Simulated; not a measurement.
# The copper atom (doublet): density functionals in def2-TZVPP, part 2 of 2

Gaussian basis; def2-TZVPP, all electrons in the functionals, frozen cores in the correlation of double hybrids and RPA. Earlier steps stand in the parts before.

## (11) r2SCAN0 (unrestricted)

Input file in.yaml:

```yaml
crystal:
  periodic: [false, false, false]
  atoms:
    - {symbol: Cu, position_ang: [0.000000, 0.000000, 0.000000]}
basis:
  gaussian: {orbitals: def2-TZVPP}
magnetization: {spin_polarized: true, initial_magnetization: 1}
hamiltonian: {xc: {name: r2SCAN0}}
```

On the command line:

```sh
$ dft run in.yaml --threads 1 --pin off --events-out ev --progress --plain --max-ram 2393MiB
```

Log, cut to the lines that bear on the results:

```text
Functional definition: r2SCAN0
  name "r2SCAN0"
  cite "Bursch, Neugebauer, Ehlert & Grimme, J. Chem. Phys. 156, 134105 (2022) doi:10.1063/5.0086040"
  cite "Furness, Kaplan, Ning, Perdew & Sun, J. Phys. Chem. Lett. 11, 8208 (2020) doi:10.1021/acs.jpclett.0c02405"
  cite "Furness, Kaplan, Ning, Perdew & Sun, J. Phys. Chem. Lett. 11, 9248 (2020) doi:10.1021/acs.jpclett.0c03077"
  parent r2scan
[...]
603 factors; their error is unknown
[...]
mean field -44638.11619136 eV, -1640.4205132307 hartree, gradient 1.0e-5 eV, S^2 0.752913; 0 other end points of the search recorded, 0 dependent functions left out
reference -44638.11620492 eV, -1640.4205137288 hartree; 15, 14 occupied and 49, 50 virtual orbitals, 603 factors
Total energy: -44638.11620492 eV, -1640.4205137288 hartree
```

Run time: 1.5 s. Hardware: 1 thread of Intel Xeon Platinum 8488C, shared host.

From the report: ⟨S²⟩ of the determinant 0.753 (pure doublet: 0.75).

## (12) BHLYP (unrestricted)

in.yaml: that of step 11 with these lines changed.

```diff
@@ -7,2 +7,2 @@
 magnetization: {spin_polarized: true, initial_magnetization: 1}
-hamiltonian: {xc: {name: r2SCAN0}}
+hamiltonian: {xc: {name: BHLYP}}
```

Launched as before.

Log:

```text
Functional definition: BHLYP
  name "BHLYP"
  cite "Becke, J. Chem. Phys. 98, 1372 (1993) doi:10.1063/1.464304"
  cite "Becke, Phys. Rev. A 38, 3098 (1988) doi:10.1103/PhysRevA.38.3098"
  cite "Lee, Yang & Parr, Phys. Rev. B 37, 785 (1988) doi:10.1103/PhysRevB.37.785"
  parameter a = 0.5
  exchange = (1 - a)*b88_x + a*exact_x
  correlation = lyp_c
453 factors; integrals over basis functions are off by at most 1.4e-4 eV
mean field evaluation 1: about -44634.7567 eV, gradient 4.7e1 eV
mean field evaluation 2: about -44611.9737 eV, gradient 1.4e2 eV
mean field evaluation 4: about -44638.4500 eV, gradient 1.2e0 eV
mean field evaluation 8: about -44638.4697 eV, gradient 6.4e-3 eV
mean field evaluation 16: about -44638.4697 eV, gradient 1.2e-5 eV
mean field -44638.46968897 eV, -1640.4335040280 hartree, gradient 1.2e-5 eV, S^2 0.750569; 0 other end points of the search recorded, 0 dependent functions left out
reference -44638.46979039 eV, -1640.4335077554 hartree; 15, 14 occupied and 49, 50 virtual orbitals, 453 factors
Total energy: -44638.46979039 eV, -1640.4335077554 hartree
```

It took 1.3 s on 1 thread of Intel Xeon Platinum 8488C, shared host.

From the report: ⟨S²⟩ of the determinant 0.751 (pure doublet: 0.75).

## (13) CAM-B3LYP (unrestricted)

in.yaml: that of step 12 with these lines changed.

```diff
@@ -7,2 +7,2 @@
 magnetization: {spin_polarized: true, initial_magnetization: 1}
-hamiltonian: {xc: {name: BHLYP}}
+hamiltonian: {xc: {name: CAM-B3LYP}}
```

Same command.

Log, cut to the lines that bear on the results:

```text
Functional definition: CAM-B3LYP
  name "CAM-B3LYP"
  cite "Yanai, Tew & Handy, Chem. Phys. Lett. 393, 51 (2004) doi:10.1016/j.cplett.2004.06.011"
  cite "Iikura, Tsuneda, Yanai & Hirao, J. Chem. Phys. 115, 3540 (2001) doi:10.1063/1.1383587"
  cite "Becke, Phys. Rev. A 38, 3098 (1988) doi:10.1103/PhysRevA.38.3098"
  cite "Lee, Yang & Parr, Phys. Rev. B 37, 785 (1988) doi:10.1103/PhysRevB.37.785"
  cite "Vosko, Wilk & Nusair, Can. J. Phys. 58, 1200 (1980) doi:10.1139/p80-159"
[...]
  # Exact exchange under (alpha + beta erf(omega r))/r, Becke's under what is left of 1/r.
[...]
573 factors; their error is unknown
68 factors; integrals over basis functions are off by at most 1.2e-3 eV
[...]
mean field -44642.79537324 eV, -1640.5924699930 hartree, gradient 5.3e-6 eV, S^2 0.750560; 0 other end points of the search recorded, 0 dependent functions left out
reference -44642.79544797 eV, -1640.5924727393 hartree; 15, 14 occupied and 49, 50 virtual orbitals, 573 factors
Total energy: -44642.79544797 eV, -1640.5924727393 hartree
```

It took 1 s on 1 thread of Intel Xeon Platinum 8488C, shared host.

From the report: ⟨S²⟩ of the determinant 0.751 (pure doublet: 0.75).

## (14) wB97X-V (unrestricted)

in.yaml: that of step 13 with these lines changed.

```diff
@@ -7,2 +7,2 @@
 magnetization: {spin_polarized: true, initial_magnetization: 1}
-hamiltonian: {xc: {name: CAM-B3LYP}}
+hamiltonian: {xc: {name: wB97X-V}}
```

Launched as before.

Log, cut to the lines that bear on the results:

```text
Functional definition: wB97X-V
  name "wB97X-V"
  cite "Mardirossian & Head-Gordon, Phys. Chem. Chem. Phys. 16, 9904 (2014) doi:10.1039/C3CP54374A"
  cite "Becke, J. Chem. Phys. 107, 8554 (1997) doi:10.1063/1.475007"
  cite "Vydrov & Van Voorhis, J. Chem. Phys. 133, 244103 (2010) doi:10.1063/1.3521275"
[...]
      + integral(e_c_pw_opposite_spin*poly(b97_u_opposite, cos0, cos1)) + vv10(b, c)
560 factors; their error is unknown
69 factors; integrals over basis functions are off by at most 7.9e-5 eV
[...]
mean field -44635.42282780 eV, -1640.3215339454 hartree, gradient 6.8e-6 eV, S^2 0.750403; 2 other end points of the search recorded, 0 dependent functions left out
reference -44635.42283000 eV, -1640.3215340261 hartree; 15, 14 occupied and 49, 50 virtual orbitals, 560 factors
Total energy: -44635.42283000 eV, -1640.3215340261 hartree
```

Wall time 2.6 s (1 thread of Intel Xeon Platinum 8488C, shared host).

From the report: ⟨S²⟩ of the determinant 0.750 (pure doublet: 0.75).

## (15) wB97M-V (unrestricted)

in.yaml: that of step 14 with these lines changed.

```diff
@@ -7,2 +7,3 @@
 magnetization: {spin_polarized: true, initial_magnetization: 1}
-hamiltonian: {xc: {name: wB97X-V}}
+hamiltonian: {xc: {name: wB97M-V}}
+output: {orbitals: {seedname: orbitals}}
```

The command is unchanged.

Log, cut to the lines that bear on the results:

```text
Functional definition: wB97M-V
  name "wB97M-V"
  cite "Mardirossian & Head-Gordon, J. Chem. Phys. 144, 214110 (2016) doi:10.1063/1.4952647"
  cite "Becke, J. Chem. Phys. 107, 8554 (1997) doi:10.1063/1.475007"
  cite "Vydrov & Van Voorhis, J. Chem. Phys. 133, 244103 (2010) doi:10.1063/1.3521275"
  # Of w^i u^j: cxij and so on, Table III.
[...]
  gx(w, u) = 1 - cx + cx01*u + cx10*w
  gss(w, u) = css00 + css04*u^4 + css10*w + css20*w^2 + css43*w^4*u^3
  gos(w, u) = cos00 + cos10*w + (cos20 + cos21*u)*w^2 + (cos60 + cos61*u)*w^6
[...]
      + integral(e_c_pw_mod_opposite_spin*gos(b97_w_opposite, b97_u_opposite)) + vv10(b, c)
549 factors; their error is unknown
69 factors; integrals over basis functions are off by at most 7.9e-5 eV
[...]
mean field -44637.39712546 eV, -1640.3940880464 hartree, gradient 5.0e-5 eV, S^2 0.750227; 2 other end points of the search recorded, 0 dependent functions left out
reference -44637.39715770 eV, -1640.3940892309 hartree; 15, 14 occupied and 49, 50 virtual orbitals, 549 factors
Total energy: -44637.39715770 eV, -1640.3940892309 hartree
```

Wall time 3 s (1 thread of Intel Xeon Platinum 8488C, shared host).

From the report: ⟨S²⟩ of the determinant 0.750 (pure doublet: 0.75).

## (16) HSE06 (unrestricted)

in.yaml: that of step 15 with these lines changed.

```diff
@@ -7,3 +7,2 @@
 magnetization: {spin_polarized: true, initial_magnetization: 1}
-hamiltonian: {xc: {name: wB97M-V}}
-output: {orbitals: {seedname: orbitals}}
+hamiltonian: {xc: {name: HSE06}}
```

The command is unchanged.

Log, cut to the lines that bear on the results:

```text
Functional definition: HSE06
  name "HSE06"
  cite "Heyd, Scuseria & Ernzerhof, J. Chem. Phys. 118, 8207 (2003) doi:10.1063/1.1564060"
  cite "Krukau, Vydrov, Izmaylov & Scuseria, J. Chem. Phys. 125, 224106 (2006) doi:10.1063/1.2404663"
  cite "Heyd & Scuseria, J. Chem. Phys. 120, 7274 (2004) doi:10.1063/1.1668634"
  cite "Ernzerhof & Perdew, J. Chem. Phys. 109, 3313 (1998) doi:10.1063/1.476928"
  cite "Perdew, Burke & Ernzerhof, Phys. Rev. Lett. 77, 3865 (1996) doi:10.1103/PhysRevLett.77.3865"
  parent pbe
[...]
  # The whole range is PBE's own exchange, as in plane waves. The composition of these papers is wPBEh.
[...]
603 factors; their error is unknown
26 factors; integrals over basis functions are off by at most 2.4e-5 eV
[...]
mean field -44633.25106388 eV, -1640.2417230934 hartree, gradient 5.0e-5 eV, S^2 0.752121; 0 other end points of the search recorded, 0 dependent functions left out
reference -44633.25109917 eV, -1640.2417243903 hartree; 15, 14 occupied and 49, 50 virtual orbitals, 603 factors
Total energy: -44633.25109917 eV, -1640.2417243903 hartree
```

Run time: 0.93 s. Hardware: 1 thread of Intel Xeon Platinum 8488C, shared host.

From the report: ⟨S²⟩ of the determinant 0.752 (pure doublet: 0.75).

## (17) B2PLYP (unrestricted)

in.yaml: that of step 16 with these lines changed.

```diff
@@ -7,2 +7,3 @@
 magnetization: {spin_polarized: true, initial_magnetization: 1}
-hamiltonian: {xc: {name: HSE06}}
+hamiltonian: {xc: {name: B2PLYP}}
+correlation: {electrons: outside_noble_gas}
```

Launched as before.

Log, cut to the lines that bear on the results:

```text
Functional definition: B2PLYP
  name "B2PLYP"
  cite "Grimme, J. Chem. Phys. 124, 034108 (2006) doi:10.1063/1.2148954"
  cite "Becke, Phys. Rev. A 38, 3098 (1988) doi:10.1103/PhysRevA.38.3098"
  cite "Lee, Yang & Parr, Phys. Rev. B 37, 785 (1988) doi:10.1103/PhysRevB.37.785"
[...]
453 factors; integrals over basis functions are off by at most 1.4e-4 eV
[...]
mean field -44628.16006558 eV, -1640.0546323568 hartree, gradient 5.0e-6 eV, S^2 0.751051; 2 other end points of the search recorded, 0 dependent functions left out
9 core orbitals not correlated: weight in the atoms' cores, before any rotation towards them, 1.000 or more for the frozen orbitals, at most 0.000 for the correlated occupied ones
reference -44628.16016098 eV, -1640.0546358625 hartree; 6, 5 occupied and 49, 50 virtual orbitals, 453 factors
second order -15.73336049 eV of doubles, -0.00000000 eV of singles
Total energy: -44632.40816831 eV, -1640.2107472526 hartree
```

Run time: 2.7 s. Hardware: 1 thread of Intel Xeon Platinum 8488C, shared host.

From the report: ⟨S²⟩ of the determinant 0.751 (pure doublet: 0.75).

## (18) PBE-QIDH (unrestricted)

in.yaml: that of step 17 with these lines changed.

```diff
@@ -7,3 +7,3 @@
 magnetization: {spin_polarized: true, initial_magnetization: 1}
-hamiltonian: {xc: {name: B2PLYP}}
+hamiltonian: {xc: {name: PBE-QIDH}}
 correlation: {electrons: outside_noble_gas}
```

Launched as before.

Log, cut to the lines that bear on the results:

```text
Functional definition: PBE-QIDH
  name "PBE-QIDH"
  cite "Brémond, Sancho-García, Pérez-Jiménez & Adamo, J. Chem. Phys. 141, 031101 (2014) doi:10.1063/1.4890314"
  cite "Perdew, Burke & Ernzerhof, Phys. Rev. Lett. 77, 3865 (1996) doi:10.1103/PhysRevLett.77.3865"
[...]
453 factors; integrals over basis functions are off by at most 1.4e-4 eV
[...]
mean field -44621.41664333 eV, -1639.8068161599 hartree, gradient 5.6e-6 eV, S^2 0.751802; 0 other end points of the search recorded, 0 dependent functions left out
9 core orbitals not correlated: weight in the atoms' cores, before any rotation towards them, 1.000 or more for the frozen orbitals, at most 0.000 for the correlated occupied ones
reference -44621.41665366 eV, -1639.8068165393 hartree; 6, 5 occupied and 49, 50 virtual orbitals, 453 factors
second order -14.59006810 eV of doubles, -0.00000000 eV of singles
Total energy: -44626.28000969 eV, -1639.9855415770 hartree
```

It took 1.4 s on 1 thread of Intel Xeon Platinum 8488C, shared host.

From the report: ⟨S²⟩ of the determinant 0.752 (pure doublet: 0.75).

## (19) RPA-PBE

Input file in.yaml:

```yaml
crystal:
  periodic: [false, false, false]
  atoms:
    - {symbol: Cu, position_ang: [0.000000, 0.000000, 0.000000]}
basis:
  gaussian: {orbitals: def2-TZVPP}
magnetization: {spin_polarized: true, initial_magnetization: 1}
hamiltonian: {xc: {name: PBE}}
correlation: {method: rpa, electrons: outside_noble_gas}
```

Same command.

Log, cut to the lines that bear on the results:

```text
Functional definition: PBE
  name "PBE"
  cite "Perdew, Burke & Ernzerhof, Phys. Rev. Lett. 77, 3865 (1996) doi:10.1103/PhysRevLett.77.3865"
  parent pbe
[...]
453 factors; integrals over basis functions are off by at most 1.4e-4 eV
[...]
mean field -44633.33874329 eV, -1640.2449452525 hartree, gradient 3.5e-6 eV, S^2 0.752555; 3 other end points of the search recorded, 0 dependent functions left out
9 core orbitals not correlated: weight in the atoms' cores, before any rotation towards them, 1.000 or more for the frozen orbitals, at most 0.000 for the correlated occupied ones
reference -44596.45900627 eV, -1638.8896399148 hartree; 6, 5 occupied and 49, 50 virtual orbitals, 453 factors
Total energy: -44612.57405432 eV, -1639.4818570074 hartree
```

It took 2 s on 1 thread of Intel Xeon Platinum 8488C, shared host.

From the report: ⟨S²⟩ of the determinant 0.753 (pure doublet: 0.75).

## (20) Side by side

```
functional  energy (eV)   ⟨S²⟩    time
     SPW92  -44564.5391  0.752  0.66 s
       PBE  -44633.3388  0.753   1.3 s
      BLYP  -44642.7738  0.751   1.8 s
    revPBE  -44637.3856  0.753   1.3 s
    r2SCAN  -44639.4186  0.754   2.7 s
    B97M-V  -44630.6209  0.753   3.3 s
      PBE0  -44633.3261  0.752  0.81 s
     B3LYP  -44641.4381  0.751     1 s
   r2SCANh  -44638.8862  0.754   1.4 s
   r2SCAN0  -44638.1162  0.753   1.5 s
     BHLYP  -44638.4698  0.751   1.3 s
 CAM-B3LYP  -44642.7954  0.751     1 s
   wB97X-V  -44635.4228  0.750   2.6 s
   wB97M-V  -44637.3972  0.750     3 s
     HSE06  -44633.2511  0.752  0.93 s
    B2PLYP  -44632.4082  0.751   2.7 s
  PBE-QIDH  -44626.2800  0.752   1.4 s
   RPA-PBE  -44612.5741  0.753     2 s
```

Orbital levels of the runs that wrote orbitals: PBE HOMO -4.85, LUMO -3.88 eV; PBE0 HOMO -5.39, LUMO -2.67 eV; wB97M-V HOMO -7.19, LUMO -1.33 eV.

## (21) What came out

This closing draws on all 2 parts.

```
                quantity                       value
spread of total energies                     78.3 eV
       quickest, slowest  SPW92 0.66 s, B97M-V 3.3 s
```

**Reading.** Total energies of different functionals can't be ranked; only differences within one functional count. These atomic energies are the zero for atomisation energies at the same level.
